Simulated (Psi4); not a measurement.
# A workflow on GeSe (Germanium monoselenide), part 1 of 2

Wanted: a structure relaxation (HF-3c/MINIX), then the harmonic vibrations, then a single-point energy (CCSD(T)/cc-pVDZ) of GeSe (Germanium monoselenide). 

The calculation is run with Psi4 1.11.

**Experimental background.**

From Huber and Herzberg, Constants of Diatomic Molecules, for the gas: bond length 2.13463 Å.

The results are compared with them further down.

## Step 1: The structure to begin with

The species is GeSe (2 atoms), meant as a singlet with charge 0. As SMILES, `[Ge-]#[Se+]`. The bond length is the measured one. The run starts from this shape.

Bond lengths: Ge1–Se2 2.135 Å.

## Step 2: A structure relaxation at HF-3c/MINIX (density fitting) (run 1)

The input, gese.inp:

```
memory 1600 mb

molecule molecule1 {
  0 1
  Ge     0.000000     0.000000     0.000000
  Se     0.000000     0.000000     2.134629
}

set geom_maxiter 60

E, wfn = optimize('hf-3c', return_wfn=True)
```

On the command line:

```sh
$ psi4 -n 1 gese.inp gese.out
```

gese.out:

```text
Psi4 1.11 release

gradient() will perform analytic gradient computation.

   => Loading Basis Set <=

    Name: MINIX
    Role: ORBITAL
    Keyword: BASIS

   => HF3C: Empirical Dispersion <=

        s6 =       1.000000
        s8 =       0.877700
        a1 =       0.417100
        a2 =       2.914900

         ---------------------------------------------------------
                                   SCF
                              RHF Reference
                        1 Threads,   1525 MiB Core
         ---------------------------------------------------------

  ==> Geometry <==

    Molecular point group: c2v
    Full point group: C_inf_v

    Geometry (in Angstrom), charge = 0, multiplicity = 1:

       Center              X                  Y                   Z               Mass
    ------------   -----------------  -----------------  -----------------  -----------------
         GE           0.000000000000     0.000000000000    -1.108909750342    73.921177761000
         SE           0.000000000000     0.000000000000     1.025719249658    79.916521800000

  Running in c2v symmetry.

  Rotational constants: A = ************  B =      0.09634  C =      0.09634 [cm^-1]
  Rotational constants: A = ************  B =   2888.21630  C =   2888.21630 [MHz]
  Nuclear repulsion =  269.716566770600423

  Charge       = 0
  Multiplicity = 1
  Electrons    = 66
  Nalpha       = 33
  Nbeta        = 33

  ==> Algorithm <==

  SCF Algorithm Type is DF.
  DIIS enabled.
  MOM disabled.
  Fractional occupation disabled.
  Guess Type is SAD.
  Energy threshold   = 1.00e-08
  Density threshold  = 1.00e-08
  Integral threshold = 1.00e-12

  ==> Primary Basis <==

  Basis Set: MINIX
    Blend: MINIX
    Number of shells: 24
    Number of basis functions: 64
    Number of Cartesian functions: 70
    Spherical Harmonics?: true
    Max angular momentum: 2

   => Loading Basis Set <=

    Name: (MINIX AUX)
    Role: JKFIT
    Keyword: DF_BASIS_SCF

  ==> Integral Setup <==

  DFHelper Memory: AOs need 0.019 GiB; user supplied 1.118 GiB.
  SCF_SUBTYPE=INCORE selected. In-core MEM_DF algorithm will be used.
  Using in-core AOs.

  ==> MemDFJK: Density-Fitted J/K Matrices <==

    J tasked:                   Yes
    K tasked:                   Yes
    wK tasked:                   No
    Memory [MiB]:              1144
    Algorithm:                 Core
    Schwarz Cutoff:           1E-12
    Mask sparsity (%):       3.6621
    Fitting Condition:        1E-10

   => Auxiliary Basis Set <=

  Basis Set: (MINIX AUX)
    Blend: DEF2-UNIVERSAL-JKFIT
    Number of shells: 120
    Number of basis functions: 532
    Number of Cartesian functions: 742
    Spherical Harmonics?: true
    Max angular momentum: 5

  Minimum eigenvalue in the overlap matrix is 1.2217172347E-02.
  Reciprocal condition number of the overlap matrix is 3.6686635191E-03.
    Using symmetric orthogonalization.

  ==> Pre-Iterations <==

  SCF Guess: Superposition of Atomic Densities via on-the-fly atomic UHF (no occupation information).

   -------------------------
    Irrep   Nso     Nmo
   -------------------------
     A1        30      30
     A2         6       6
     B1        14      14
     B2        14      14
   -------------------------
    Total      64      64
   -------------------------

  ==> Iterations <==

                           Total Energy        Delta E     RMS |[F,P]|

   @DF-RHF iter SAD: -4467.31418436943113   -4.46731e+03   0.00000e+00
   @DF-RHF iter   1: -4473.52958389332707   -6.21540e+00   6.66199e-02 ADIIS/DIIS
   @DF-RHF iter   2: -4474.29830261550705   -7.68719e-01   4.42227e-02 ADIIS/DIIS
   @DF-RHF iter   3: -4474.68044145835302   -3.82139e-01   8.35436e-03 ADIIS/DIIS
   @DF-RHF iter   4: -4474.69675933218878   -1.63179e-02   1.00505e-03 ADIIS/DIIS
   @DF-RHF iter   5: -4474.69718663491130   -4.27303e-04   1.70440e-04 ADIIS/DIIS
   @DF-RHF iter   6: -4474.69722024628300   -3.36114e-05   5.45947e-05 DIIS
   @DF-RHF iter   7: -4474.69722535926030   -5.11298e-06   1.49450e-05 DIIS
   @DF-RHF iter   8: -4474.69722611282305   -7.53563e-07   4.26358e-06 DIIS
   @DF-RHF iter   9: -4474.69722616943545   -5.66124e-08   1.13934e-06 DIIS
   @DF-RHF iter  10: -4474.69722617272146   -3.28600e-09   1.04976e-07 DIIS
   @DF-RHF iter  11: -4474.69722617274056   -1.90994e-11   1.30368e-08 DIIS
   @DF-RHF iter  12: -4474.69722617274510   -4.54747e-12   2.47083e-09 DIIS
  Energy and wave function converged.

  ==> Post-Iterations <==

    Orbital Energies [Eh]
    ---------------------

    Doubly Occupied:

       1A1  -460.770903     2A1  -405.242559     3A1   -60.599543
       1B2   -54.215359     1B1   -54.215359     4A1   -54.215281
       5A1   -52.170653     2B2   -46.270695     2B1   -46.270695
[... 7 lines of this table left out ...]
      17A1    -0.367866     7B1    -0.354575     7B2    -0.354575

    Virtual:

       8B1     0.019380     8B2     0.019380    18A1     0.170806
      19A1     0.241893    20A1     0.439845     9B1     0.458269
       9B2     0.458269    21A1     0.507265     3A2     0.519083
[... 6 lines of this table left out ...]
       6A2     3.531489    14B1     3.611142    14B2     3.611142
      30A1     3.793813

    Final Occupation by Irrep:
             A1    A2    B1    B2
    DOCC [    17,    2,    7,    7 ]
    NA   [    17,    2,    7,    7 ]
    NB   [    17,    2,    7,    7 ]

  @DF-RHF Final Energy: -4474.69722617274510

   => Energetics <=

    Nuclear Repulsion Energy =            269.7165667706004228
    One-Electron Energy =               -6777.3972179837955991
    Two-Electron Energy =                2032.9905714349945356
    Total Energy =                      -4474.6972261727451041
[... 14 lines left out ...]
 Dipole X            :          0.0000000            0.0000000            0.0000000
 Dipole Y            :          0.0000000            0.0000000            0.0000000
 Dipole Z            :          0.2466412           -1.1539755           -0.9073343
[... 87 lines left out ...]
	                                 ==> Convergence Check <==
[... 1 line left out ...]
	Measures of convergence in internal coordinates in au.
[... 4 lines left out ...]
	   Step    Total Energy     Delta E     Max Force     RMS Force      Max Disp      RMS Disp   ~
[... 1 line left out ...]
	  Convergence Criteria     1.00e-06 *    3.00e-04 *             o    1.20e-03 *             o~
[... 95 lines left out ...]
                           Total Energy        Delta E     RMS |[F,P]|
[... 1 line left out ...]
   @DF-RHF iter   0: -4474.70537534733558   -4.47471e+03   1.71269e-03
   @DF-RHF iter   1: -4474.69729086723419    8.08448e-03   1.06053e-04 ADIIS/DIIS
   @DF-RHF iter   2: -4474.69730139296917   -1.05257e-05   6.28857e-05 DIIS
   @DF-RHF iter   3: -4474.69730385959883   -2.46663e-06   1.44608e-05 DIIS
   @DF-RHF iter   4: -4474.69730398521460   -1.25616e-07   3.31627e-06 DIIS
   @DF-RHF iter   5: -4474.69730400867775   -2.34631e-08   1.60655e-06 DIIS
   @DF-RHF iter   6: -4474.69730401266952   -3.99177e-09   5.40784e-07 DIIS
   @DF-RHF iter   7: -4474.69730401371089   -1.04137e-09   1.21462e-07 DIIS
   @DF-RHF iter   8: -4474.69730401376819   -5.72982e-11   3.17630e-08 DIIS
   @DF-RHF iter   9: -4474.69730401376728    9.09495e-13   6.34284e-09 DIIS
  Energy and wave function converged.
[... 3 lines left out ...]
    Final Occupation by Irrep:
[... 5 lines left out ...]
  @DF-RHF Final Energy: -4474.69730401376728
[... 3 lines left out ...]
    Nuclear Repulsion Energy =            271.7436395659375989
    One-Electron Energy =               -6781.4564934105774228
    Two-Electron Energy =                2035.0226987735950388
    Total Energy =                      -4474.6973040137672797
[... 14 lines left out ...]
 Dipole X            :          0.0000000            0.0000000            0.0000000
 Dipole Y            :          0.0000000            0.0000000            0.0000000
 Dipole Z            :          0.2735781           -1.1453674           -0.8717892
[... 66 lines left out ...]
	                                 ==> Convergence Check <==
[... 1 line left out ...]
	Measures of convergence in internal coordinates in au.
[... 4 lines left out ...]
	   Step    Total Energy     Delta E     Max Force     RMS Force      Max Disp      RMS Disp
[... 1 line left out ...]
	  Convergence Criteria     1.00e-06 *    3.00e-04 *             o    1.20e-03 *             o
[... 35 lines left out ...]
  Rotational constants: A = ************  B =      0.09749  C =      0.09749 [cm^-1]
  Rotational constants: A = ************  B =   2922.69538  C =   2922.69538 [MHz]
  Nuclear repulsion =  271.321708059080208

  Charge       = 0
  Multiplicity = 1
  Electrons    = 66
  Nalpha       = 33
  Nbeta        = 33

   => Auxiliary Basis Set <=

  Basis Set: (MINIX AUX)
    Blend: DEF2-UNIVERSAL-JKFIT
    Number of shells: 120
    Number of basis functions: 532
    Number of Cartesian functions: 742
    Spherical Harmonics?: true
    Max angular momentum: 5

  Minimum eigenvalue in the overlap matrix is 1.1958588018E-02.
  Reciprocal condition number of the overlap matrix is 3.5801289259E-03.
    Using symmetric orthogonalization.

  ==> Iterations <==

                           Total Energy        Delta E     RMS |[F,P]|

   @DF-RHF iter   0: -4474.69565979455729   -4.47470e+03   3.57366e-04
   @DF-RHF iter   1: -4474.69730886955676   -1.64907e-03   2.20367e-05 DIIS
   @DF-RHF iter   2: -4474.69730932181483   -4.52258e-07   1.31474e-05 DIIS
   @DF-RHF iter   3: -4474.69730943000650   -1.08192e-07   3.00657e-06 DIIS
   @DF-RHF iter   4: -4474.69730943542163   -5.41513e-09   6.83628e-07 DIIS
   @DF-RHF iter   5: -4474.69730943641298   -9.91349e-10   3.30231e-07 DIIS
   @DF-RHF iter   6: -4474.69730943658487   -1.71894e-10   1.11671e-07 DIIS
   @DF-RHF iter   7: -4474.69730943662762   -4.27463e-11   2.53274e-08 DIIS
   @DF-RHF iter   8: -4474.69730943663035   -2.72848e-12   6.57874e-09 DIIS
  Energy and wave function converged.

  ==> Post-Iterations <==

    Orbital Energies [Eh]
    ---------------------

    Doubly Occupied:

       1A1  -460.771284     2A1  -405.241249     3A1   -60.600051
       1B1   -54.215863     1B2   -54.215863     4A1   -54.215768
       5A1   -52.169449     2B2   -46.269491     2B1   -46.269491
[... 7 lines of this table left out ...]
      17A1    -0.367987     7B2    -0.356233     7B1    -0.356233

    Virtual:

       8B2     0.020654     8B1     0.020654    18A1     0.172711
      19A1     0.242172    20A1     0.440621     9B2     0.457556
       9B1     0.457556    21A1     0.507541     3A2     0.518763
[... 6 lines of this table left out ...]
      29A1     3.530908    14B1     3.611745    14B2     3.611745
      30A1     3.793623

    Final Occupation by Irrep:
             A1    A2    B1    B2
    DOCC [    17,    2,    7,    7 ]
    NA   [    17,    2,    7,    7 ]
    NB   [    17,    2,    7,    7 ]

  @DF-RHF Final Energy: -4474.69730943663035

   => Energetics <=

    Nuclear Repulsion Energy =            271.3217080590802084
    One-Electron Energy =               -6780.6117093048214883
    Two-Electron Energy =                2034.5998402809725576
    Total Energy =                      -4474.6973094366303485

Computation Completed

Properties will be evaluated at   0.000000,   0.000000,   0.000000 [a0]

Properties computed using the SCF density matrix

 Multipole Moments:

 ------------------------------------------------------------------------------------
     Multipole            Electronic (a.u.)      Nuclear  (a.u.)        Total (a.u.)
 ------------------------------------------------------------------------------------

 L = 1.  Multiply by 2.5417464519 to convert [e a0] to [Debye]
 Dipole X            :          0.0000000            0.0000000            0.0000000
 Dipole Y            :          0.0000000            0.0000000            0.0000000
 Dipole Z            :          0.2679996           -1.1471485           -0.8791489
 Magnitude           :                                                    0.8791489

 ------------------------------------------------------------------------------------

	total time  =          0 seconds =       0.00 minutes

         ------------------------------------------------------------
                                   SCF GRAD
         ------------------------------------------------------------

  ==> Geometry <==

    Molecular point group: c2v
    Full point group: C_inf_v

    Geometry (in Angstrom), charge = 0, multiplicity = 1:

       Center              X                  Y                   Z               Mass
    ------------   -----------------  -----------------  -----------------  -----------------
         GE           0.000000000000     0.000000000000    -1.102349431825    73.921177761000
         SE           0.000000000000     0.000000000000     1.019651086775    79.916521800000

  Nuclear repulsion =  271.321708059080208

   => Auxiliary Basis Set <=

  Basis Set: (MINIX AUX)
    Blend: DEF2-UNIVERSAL-JKFIT
    Number of shells: 120
    Number of basis functions: 532
    Number of Cartesian functions: 742
    Spherical Harmonics?: true
    Max angular momentum: 5

  -Total Gradient:
     Atom            X                  Y                   Z
    ------   -----------------  -----------------  -----------------
       1        0.000000000000     0.000000000000    -0.000046019487
       2       -0.000000000000     0.000000000000     0.000046019592

	total time  =          0 seconds =       0.00 minutes

    			-----------------------------------------

    			 OPTKING 3.0: for geometry optimizations

    			        with contributions from

    			-----------------------------------------

	                            ===> Fragment 1 <==

	 Z (Atomic Numbers)          Masses                          Geom
	      32.000000            73.921178          0.00000000  0.00000000 -2.08313852
	      34.000000            79.916522          0.00000000  0.00000000  1.92686130

	 - Coordinate -           - BOHR/RAD -       - ANG/DEG -
	 R(1,2)           =         4.010000           2.122001

	        --- Internal Coordinate Step in ANG or DEG, aJ/ANG or AJ/DEG ---
	-------------------------------------------------------------------------------
	           Coordinate      Previous         Force          Change          New
	           ----------      --------        ------          ------        ------
	               R(1,2)       2.12200       -0.00038       -0.00009       2.12192
	-------------------------------------------------------------------------------

	                                 ==> Convergence Check <==

	Measures of convergence in internal coordinates in au.

	Criteria marked as inactive (o), active & met (*), and active & unmet ( ).

	----------------------------------------------------------------------------------------------
	   Step    Total Energy     Delta E     Max Force     RMS Force      Max Disp      RMS Disp
	----------------------------------------------------------------------------------------------
	  Convergence Criteria     1.00e-06 *    3.00e-04 *             o    1.20e-03 *             o
	----------------------------------------------------------------------------------------------
	     3   -4474.69730944   -5.42e-06      4.60e-05 *    4.60e-05 o    1.61e-04 *    1.61e-04 o  ~
	----------------------------------------------------------------------------------------------

Next Geometry in Ang
	Fragment 1 (Ang)

	   Ge   0.0000000000   0.0000000000  -1.1023068752
	   Se   0.0000000000   0.0000000000   1.0196085301

    Final optimized geometry and variables:
    Molecular point group: c2v
    Full point group: C_inf_v

    Geometry (in Angstrom), charge = 0, multiplicity = 1:

    GE           0.000000000000     0.000000000000    -1.102349431825
    SE           0.000000000000     0.000000000000     1.019651086775

    Psi4 run time: 0:00:03.84

[set-up sections that repeat, and orbital energies of the middle runs, are left out above]
```

The script printed:

```text
Optimizer: Optimization complete!
```

Run time: 4.5 s. Hardware: 1 thread of AMD EPYC 9R45 (Zen 5), shared host; peak memory 0.26 GiB.

The path in brief:

```tsv
step	energy from the first frame kept (eV)	largest force (eV/Å)
0	0.0000	0.3535
1	-0.0021	0.0922
2	-0.0023	0.0024
```

After the run. Bond lengths: Ge1–Se2 2.122 Å.

(Continued in part 2 of 2.)
